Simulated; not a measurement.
**Sb3Au (P4/mmm): comparison of functionals at one structure**

Aim: a comparison of functionals at one structure, for Sb3Au (P4/mmm), run from a script.

Computed with an electronic-structure code, driven from Python. The levels of theory stand in the script.

## Step 1: Starting point

It takes space group P4/mmm (No. 123, tetragonal). Conventional cell: a = 3.063 Å, b = 3.063 Å, c = 11.815 Å, α = 90.00°, β = 90.00°, γ = 90.00°. Around Sb (site symmetry 4mm) lie 1 Au at 2.73 Å and 5 Sb at 3.06 to 3.18 Å. Sb (site symmetry 4/mmm) is surrounded by 6 Sb at 3.06 to 3.18 Å. Au (site symmetry 4/mmm) is surrounded by 2 Sb at 2.73 Å and 4 Au at 3.06 Å.

No structure file is read: the coordinates are typed or built in the script.

## Step 2: Script

xc_sb3au.py

```python
# -*- coding: utf-8 -*-
import csv
import logging
import sys

import dft as az

logging.basicConfig(stream=sys.stdout, format="%(levelname)s %(message)s")
logger = logging.getLogger("calc")
logger.setLevel(logging.INFO)


def main():
    lattice = az.Lattice.of(
        (3.063195, 0.0, 0.0),
        (0.0, 3.063195, 0.0),
        (0.0, 0.0, 11.815135),
    )
    sites = [
        ("Sb", (0.0, 0.0, 0.231221)),
        ("Sb", (0.0, 0.0, 0.5)),
        ("Sb", (0.0, 0.0, 0.768779)),
        ("Au", (0.0, 0.0, 0.0)),
    ]
    crystal = az.Crystal(lattice=lattice)
    for symbol, position in sites:
        crystal = crystal.atom(symbol, position)

    calc = (
        crystal.calculation()
        .occupations("fermi_dirac")
        .pseudopotentials("paw")
        .kpoints(density=3.1)
        .forces()
        .stress()
    )

    rows = []
    for value in ["pbesol", "blyp", "lda"]:
        data = calc.functional(value).run().report
        rows.append((value, data["free_energy_ev"] / len(data["lattice"]["sites"]), data["n_iterations"], sum(data["stress_gpa"][i][i] for i in range(3)) / 3, max(abs(f) for row in data["forces_ev_ang"] for f in row), data["n_kpoints"]))

    with open("xc.csv", "w", newline="") as handle:
        writer = csv.writer(handle)
        writer.writerow(["functional", "F/atom (eV)", "iterations", "P (GPa)", "max component (eV/A)", "k-points"])
        writer.writerows([round(v, 5) if isinstance(v, float) else v for v in row] for row in rows)
    print(open("xc.csv").read())


if __name__ == "__main__":
    main()
```

## Step 3: What the engine is handed

The engine receives this input (first run):

```yaml
crystal:
  lattice:
    - [3.063195, 0.0, 0.0]
    - [0.0, 3.063195, 0.0]
    - [0.0, 0.0, 11.815135]
  atoms:
    - { symbol: Sb, position: [0.0, 0.0, 0.231221] }
    - { symbol: Sb, position: [0.0, 0.0, 0.5] }
    - { symbol: Sb, position: [0.0, 0.0, 0.768779] }
    - { symbol: Au, position: [0.0, 0.0, 0.0] }
kpoints:
  mp_grid:
    kspacing: 0.3225806451612903
hamiltonian:
  xc: pbesol
  pseudopotentials:
    kind: paw
scf:
  occupations:
    method: fermi_dirac
output:
  forces: true
  stress: true
```

## Step 4: The run

Started as:

```sh
$ python xc_sb3au.py
```

The program printed:

```text
DeckWarning: basis.ecutwfc = 420 eV, auto-derived from the records' recommended cutoffs: set by Sb (normal level)
functional,F/atom (eV),iterations,P (GPa),max component (eV/A),k-points
pbesol,-8057.76364,8,-3.60945,0.06784,20
blyp,-8169.86207,9,4.39999,0.1779,20
lda,-7968.00486,8,-5.1788,0.16648,20
```

(Warnings from the package without file and line.)

Wall time 16 s (1 thread of Intel Xeon Platinum 8259CL at 2.50GHz (Skylake/Cascade Lake), shared host); peak memory 0.48 GiB.

## Step 5: What changed from run to run

The engine's inputs for the other runs:

Run 2, against run 1:

```diff
@@ -15 +15 @@
-  xc: pbesol
+  xc: blyp
```

Run 3, against run 1:

```diff
@@ -15 +15 @@
-  xc: pbesol
+  xc: lda
```

## Step 6: Run by run

One row for each of the 3 runs:

```csv
run,functional,energy (eV/atom),pressure (GPa),SCF cycles,CPU time (s)
1,pbesol,-8057.7636,-3.61,8,5
2,blyp,-8169.8621,4.40,9,4.9
3,lda,-7968.0049,-5.18,8,4.3
```

Energies are free energies F = E - TS of the smeared occupations. Totals hang on method, basis and potentials, so only like runs compare.

## Step 7: Summary of results

```
             quantity                         value
        runs compared                             3
pressure at this cell  -5.2 (lda) to 4.4 GPa (blyp)
```

From lowest to highest: LDA (-5.2 GPa), PBEsol (-3.6 GPa) and BLYP (4.4 GPa). At a fixed cell a lower pressure usually means a smaller equilibrium volume, so LDA prefers the smallest cell and BLYP the largest. What to keep in mind:
- For a metal this k-point mesh is coarse: on a finer one energies can move by several to tens of meV an atom and pressures by half a GPa or more, differences at one mesh by less.
- Pressure is positive in compression.
- Spin-orbit coupling, which matters for elements this heavy, is left out.
- The structure comes from a database of computed cells and needn't be a stable or known phase.
- Total energies of different functionals can't be compared; pressures, moments and gaps at this one structure can.
